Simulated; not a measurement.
# C₂H₅AlO: single points with varied inputs, part 2 of 2

Gaussian basis; the settings change from run to run. The steps go on from the part before.

## (7) B2PLYP/cc-pVDZ

This run has charge -1, multiplicity 2, high accuracy.

in.yaml

```yaml
crystal:
  periodic: [false, false, false]
  atoms:
    - {symbol: C, position_ang: [-0.311457, 1.267485, -0.665257]}
    - {symbol: C, position_ang: [0.321022, 0.132455, -0.340721]}
    - {symbol: O, position_ang: [1.474846, -0.178260, -1.009503]}
    - {symbol: Al, position_ang: [-0.481071, -0.960203, 1.061406]}
    - {symbol: H, position_ang: [0.060000, 1.940265, -1.434394]}
    - {symbol: H, position_ang: [-1.226355, 1.541265, -0.154519]}
    - {symbol: H, position_ang: [1.822439, -1.010455, -0.681936]}
    - {symbol: H, position_ang: [0.249458, -2.314614, 1.466728]}
    - {symbol: H, position_ang: [-1.820381, -0.464236, 1.741095]}
basis:
  gaussian: {orbitals: cc-pVDZ}
total_charge: -1
magnetization: {spin_polarized: true, initial_magnetization: 1}
hamiltonian: {xc: {name: B2PLYP}}
accuracy: high
output: {forces: true}
```

Started as:

```
$ dft run in.yaml --threads 2 --pin off --events-out ev --progress --plain --max-ram 4352MiB
```

The program printed, cut to the lines that bear on the results:

```text
Functional definition: B2PLYP
  name "B2PLYP"
  cite "Grimme, J. Chem. Phys. 124, 034108 (2006) doi:10.1063/1.2148954"
  cite "Becke, Phys. Rev. A 38, 3098 (1988) doi:10.1103/PhysRevA.38.3098"
  cite "Lee, Yang & Parr, Phys. Rev. B 37, 785 (1988) doi:10.1103/PhysRevB.37.785"
[...]
1989 factors; integrals over basis functions are off by at most 3.9e-9 eV
[...]
mean field -10785.71433771 eV, -396.3676910909 hartree, gradient 4.3e-8 eV, S^2 0.769364; 0 other end points of the search recorded, 0 dependent functions left out
8 core orbitals not correlated: weight in the atoms' cores, before any rotation towards them, 1.000 or more for the frozen orbitals, at most 0.000 for the correlated occupied ones
reference -10785.71436414 eV, -396.3676920623 hartree; 12, 11 occupied and 65, 66 virtual orbitals, 1989 factors
second order -17.71647470 eV of doubles, -0.00000000 eV of singles
[...]
Total energy: -10790.49781231 eV, -396.5434805402 hartree
Atom 0 at    -0.311457     1.267485    -0.665257 Å, force    -0.101897     0.868067    -0.543112 eV/Å
Atom 1 at     0.321022     0.132455    -0.340721 Å, force    -0.293490    -0.509265     0.591439 eV/Å
Atom 2 at     1.474846    -0.178260    -1.009503 Å, force     0.817297     0.309798    -0.853527 eV/Å
Atom 3 at    -0.481071    -0.960203     1.061406 Å, force    -0.045727    -0.574771     0.447277 eV/Å
Atom 4 at     0.060000     1.940265    -1.434394 Å, force     0.158798     0.266339    -0.313153 eV/Å
Atom 5 at    -1.226355     1.541265    -0.154519 Å, force    -0.240087     0.064314     0.139214 eV/Å
Atom 6 at     1.822439    -1.010455    -0.681936 Å, force    -0.197643    -0.221213     0.311175 eV/Å
Atom 7 at     0.249458    -2.314614     1.466728 Å, force     0.165068    -0.287882     0.078652 eV/Å
Atom 8 at    -1.820381    -0.464236     1.741095 Å, force    -0.262319     0.084612     0.142035 eV/Å
Dipole moment:     0.551879     0.293955    -0.636899 e Å
```

It took 25 s on 2 threads of Arm Neoverse V2, shared host; peak memory 0.49 GiB.

Largest force 1.222 eV/Å, ⟨S²⟩ 0.769.

## (8) wB97X/cc-pVDZ

This run has coordinates scaled by 0.92, relativity set to none.

in.yaml

```yaml
crystal:
  periodic: [false, false, false]
  atoms:
    - {symbol: C, position_ang: [-0.286541, 1.166086, -0.612036]}
    - {symbol: C, position_ang: [0.295340, 0.121858, -0.313464]}
    - {symbol: O, position_ang: [1.356859, -0.163999, -0.928743]}
    - {symbol: Al, position_ang: [-0.442586, -0.883387, 0.976494]}
    - {symbol: H, position_ang: [0.055200, 1.785044, -1.319643]}
    - {symbol: H, position_ang: [-1.128247, 1.417964, -0.142158]}
    - {symbol: H, position_ang: [1.676644, -0.929618, -0.627381]}
    - {symbol: H, position_ang: [0.229501, -2.129445, 1.349390]}
    - {symbol: H, position_ang: [-1.674751, -0.427098, 1.601808]}
basis:
  gaussian: {orbitals: cc-pVDZ}
hamiltonian: {xc: {name: wB97X}, pseudopotentials: {relativity: none}}
output: {forces: true}
```

Same command.

The program printed, cut to the lines that bear on the results:

```text
Functional definition: wB97X
  name "wB97X"
  cite "Chai & Head-Gordon, J. Chem. Phys. 128, 084106 (2008) doi:10.1063/1.2834918"
  cite "Becke, J. Chem. Phys. 107, 8554 (1997) doi:10.1063/1.475007"
[...]
  # The coefficients of nought are those of the uniform gas.
[...]
      + exact_x_lr(omega)
[...]
      + integral(e_c_pw_opposite_spin*poly(b97_u_opposite, 1, cos1, cos2, cos3, cos4))
785 factors; integrals over basis functions are off by at most 1.1e-3 eV
269 factors; integrals over basis functions are off by at most 9.0e-6 eV
[...]
mean field -10794.82965870 eV, -396.7026729589 hartree, gradient 1.1e-5 eV, S^2 0.000000; 0 other end points of the search recorded, 0 dependent functions left out
[...]
reference -10794.82962414 eV, -396.7026716887 hartree; 19, 19 occupied and 66, 66 virtual orbitals, 785 factors
Total energy: -10794.82962414 eV, -396.7026716887 hartree
Atom 0 at    -0.286541     1.166086    -0.612036 Å, force    -2.915937     4.460921    -0.943298 eV/Å
Atom 1 at     0.295340     0.121858    -0.313464 Å, force     0.600707    -4.124974     2.492178 eV/Å
Atom 2 at     1.356859    -0.163999    -0.928743 Å, force     3.967452     2.541884    -4.885851 eV/Å
Atom 3 at    -0.442586    -0.883387     0.976494 Å, force    -0.755526    -0.889480     1.220848 eV/Å
Atom 4 at     0.055200     1.785044    -1.319643 Å, force     1.517099     2.765934    -3.153922 eV/Å
Atom 5 at    -1.128247     1.417964    -0.142158 Å, force    -3.868440     1.343155     2.026554 eV/Å
Atom 6 at     1.676644    -0.929618    -0.627381 Å, force     2.385225    -4.803684     1.598213 eV/Å
Atom 7 at     0.229501    -2.129445     1.349390 Å, force     1.035896    -1.978153     0.615974 eV/Å
Atom 8 at    -1.674751    -0.427098     1.601808 Å, force    -1.966476     0.684398     1.029305 eV/Å
Dipole moment:     0.075087    -0.182896     0.072986 e Å
```

Wall time 3.8 s (2 threads of Arm Neoverse V2, shared host).

Largest force 6.788 eV/Å, dipole 1.01 D.

## (9) BLYP/aug-cc-pVTZ

Options: charge +1, multiplicity 2, atoms shaken by 0.03 Å, high accuracy.

in.yaml

```yaml
crystal:
  periodic: [false, false, false]
  atoms:
    - {symbol: C, position_ang: [-0.343312, 1.298412, -0.649848]}
    - {symbol: C, position_ang: [0.324792, 0.108067, -0.356510]}
    - {symbol: O, position_ang: [1.499009, -0.192092, -1.030267]}
    - {symbol: Al, position_ang: [-0.544068, -0.934993, 1.105077]}
    - {symbol: H, position_ang: [0.098327, 1.958882, -1.356235]}
    - {symbol: H, position_ang: [-1.261071, 1.533279, -0.178775]}
    - {symbol: H, position_ang: [1.825791, -1.003066, -0.660848]}
    - {symbol: H, position_ang: [0.270357, -2.255156, 1.463273]}
    - {symbol: H, position_ang: [-1.771179, -0.436463, 1.736419]}
basis:
  gaussian: {orbitals: aug-cc-pVTZ}
total_charge: 1
magnetization: {spin_polarized: true, initial_magnetization: 1}
hamiltonian: {xc: {name: BLYP}}
accuracy: high
output: {forces: true}
```

Same command.

The program printed, cut to the lines that bear on the results:

```text
Functional definition: BLYP
  name "BLYP"
  cite "Becke, Phys. Rev. A 38, 3098 (1988) doi:10.1103/PhysRevA.38.3098"
  cite "Lee, Yang & Parr, Phys. Rev. B 37, 785 (1988) doi:10.1103/PhysRevB.37.785"
[...]
4657 factors; integrals over basis functions are off by at most 3.6e-9 eV
[...]
mean field -10789.87368978 eV, -396.5205444604 hartree, gradient 8.5e-8 eV, S^2 0.754430; 6 other end points of the search recorded, 0 dependent functions left out
[...]
reference -10789.87375533 eV, -396.5205468693 hartree; 19, 18 occupied and 284, 285 virtual orbitals, 4657 factors
Total energy: -10789.87375533 eV, -396.5205468693 hartree
Atom 0 at    -0.343312     1.298412    -0.649848 Å, force     1.294907    -0.516546    -0.947695 eV/Å
Atom 1 at     0.324792     0.108067    -0.356510 Å, force     1.245124    -0.487666    -0.458306 eV/Å
Atom 2 at     1.499009    -0.192092    -1.030267 Å, force    -2.756210     2.081262     0.273871 eV/Å
Atom 3 at    -0.544068    -0.934993     1.105077 Å, force     1.474317    -1.773819     0.303812 eV/Å
Atom 4 at     0.098327     1.958882    -1.356235 Å, force     0.288842     1.044171    -0.496025 eV/Å
Atom 5 at    -1.261071     1.533279    -0.178775 Å, force    -0.987824     0.232154     0.347660 eV/Å
Atom 6 at     1.825791    -1.003066    -0.660848 Å, force     0.897436    -1.471859     0.530335 eV/Å
Atom 7 at     0.270357    -2.255156     1.463273 Å, force    -0.011794     0.063202    -0.128838 eV/Å
Atom 8 at    -1.771179    -0.436463     1.736419 Å, force    -1.444797     0.829101     0.575187 eV/Å
Dipole moment:    -0.080381     0.154944    -0.057860 e Å
```

It took 76 s on 2 threads of Arm Neoverse V2, shared host; peak memory 2.8 GiB.

Largest force 3.465 eV/Å, ⟨S²⟩ 0.754.

## (10) PBE-QIDH/def2-TZVPP

Options: atoms shaken by 0.03 Å, finite nuclei.

in.yaml

```yaml
crystal:
  periodic: [false, false, false]
  atoms:
    - {symbol: C, position_ang: [-0.250194, 1.267752, -0.675054]}
    - {symbol: C, position_ang: [0.301189, 0.093437, -0.351254]}
    - {symbol: O, position_ang: [1.493872, -0.171532, -1.041541]}
    - {symbol: Al, position_ang: [-0.480529, -0.968791, 1.042761]}
    - {symbol: H, position_ang: [0.073616, 1.957360, -1.444820]}
    - {symbol: H, position_ang: [-1.268334, 1.545451, -0.126145]}
    - {symbol: H, position_ang: [1.817453, -0.968921, -0.672499]}
    - {symbol: H, position_ang: [0.264062, -2.279113, 1.460229]}
    - {symbol: H, position_ang: [-1.803818, -0.427822, 1.756627]}
basis:
  gaussian: {orbitals: def2-TZVPP, nuclear_model: gaussian}
hamiltonian: {xc: {name: PBE-QIDH}}
output: {forces: true}
```

The command is unchanged.

The program printed, cut to the lines that bear on the results:

```text
Functional definition: PBE-QIDH
  name "PBE-QIDH"
  cite "Brémond, Sancho-García, Pérez-Jiménez & Adamo, J. Chem. Phys. 141, 031101 (2014) doi:10.1063/1.4890314"
  cite "Perdew, Burke & Ernzerhof, Phys. Rev. Lett. 77, 3865 (1996) doi:10.1103/PhysRevLett.77.3865"
[...]
1229 factors; integrals over basis functions are off by at most 1.1e-3 eV
[...]
mean field -10782.11876470 eV, -396.2355562202 hartree, gradient 1.7e-6 eV, S^2 0.000000; 0 other end points of the search recorded, 0 dependent functions left out
8 core orbitals not correlated: weight in the atoms' cores, before any rotation towards them, 1.000 or more for the frozen orbitals, at most 0.000 for the correlated occupied ones
reference -10782.11877820 eV, -396.2355567161 hartree; 11, 11 occupied and 186, 186 virtual orbitals, 1229 factors
second order -19.78289248 eV of doubles, -0.00000000 eV of singles
[...]
Total energy: -10788.71307569 eV, -396.4778926792 hartree
Atom 0 at    -0.250194     1.267752    -0.675054 Å, force    -3.402982     0.518894     1.627386 eV/Å
Atom 1 at     0.301189     0.093437    -0.351254 Å, force     1.385480     1.034980    -1.326905 eV/Å
Atom 2 at     1.493872    -0.171532    -1.041541 Å, force    -1.218411     0.315755     0.486130 eV/Å
Atom 3 at    -0.480529    -0.968791     1.042761 Å, force    -0.469173     0.143658     0.408470 eV/Å
Atom 4 at     0.073616     1.957360    -1.444820 Å, force     0.253369    -0.188432     0.150812 eV/Å
Atom 5 at    -1.268334     1.545451    -0.126145 Å, force     2.466323    -0.569875    -1.356128 eV/Å
Atom 6 at     1.817453    -0.968921    -0.672499 Å, force     0.653325    -0.890455     0.132190 eV/Å
Atom 7 at     0.264062    -2.279113     1.460229 Å, force     0.066283    -0.214761     0.059469 eV/Å
Atom 8 at    -1.803818    -0.427822     1.756627 Å, force     0.265787    -0.149764    -0.181425 eV/Å
Dipole moment:    -0.053375    -0.179250     0.136287 e Å
```

It took 14 s on 2 threads of Arm Neoverse V2, shared host; peak memory 0.62 GiB.

Largest force 3.808 eV/Å, dipole 1.11 D.

## (11) All runs side by side

| level | charge | multiplicity | geometry | functions | energy (eV) | time |
| --- | --- | --- | --- | --- | --- | --- |
| B3LYP/6-31G | 0 | 1 | relaxed, point charge | 50 | -10809.781 | 1.2 s |
| PBE0-DH/def2-TZVPP | 0 | 1 | relaxed | 205 | -10791.439 | 32 s |
| B2GP-PLYP/6-31G* | 0 | 1 | relaxed | 74 | -10787.276 | 1.4 s |
| wPBEh/STO-3G | 0 | 1 | scaled | 29 | -10654.143 | 0.7 s |
| SVWN5/STO-3G | 0 | 1 | relaxed | 29 | -10599.056 | 0.25 s |
| B2PLYP/cc-pVDZ | -1 | 2 | relaxed | 85 | -10790.498 | 25 s |
| wB97X/cc-pVDZ | 0 | 1 | scaled | 85 | -10794.830 | 3.8 s |
| BLYP/aug-cc-pVTZ | 1 | 2 | shaken | 303 | -10789.874 | 76 s |
| PBE-QIDH/def2-TZVPP | 0 | 1 | shaken | 205 | -10788.713 | 14 s |

## (12) Outcome

This closing draws on all 2 parts.

| quantity | value |
| --- | --- |
| runs | 9 |
| quickest | SVWN5/STO-3G, 0.25 s |
| slowest | BLYP/aug-cc-pVTZ, 76 s |
| spread of total energies, same state and geometry | 192.4 eV |
| dipole, same state and geometry | 1.07 to 1.07 D |

What this shows: Run time spans a factor of 304, from SVWN5/STO-3G to BLYP/aug-cc-pVTZ. The jobs differ in tasks and options as well as level. The totals spread over 192 eV; they can't be compared across methods or bases. At the PBE0-D4/def2-TZVP geometry and in the same state, runs without warnings or point charges leave forces up to 0.57 eV/Å (B2GP-PLYP/6-31G*), against 6.8 eV/Å where the atoms were moved.
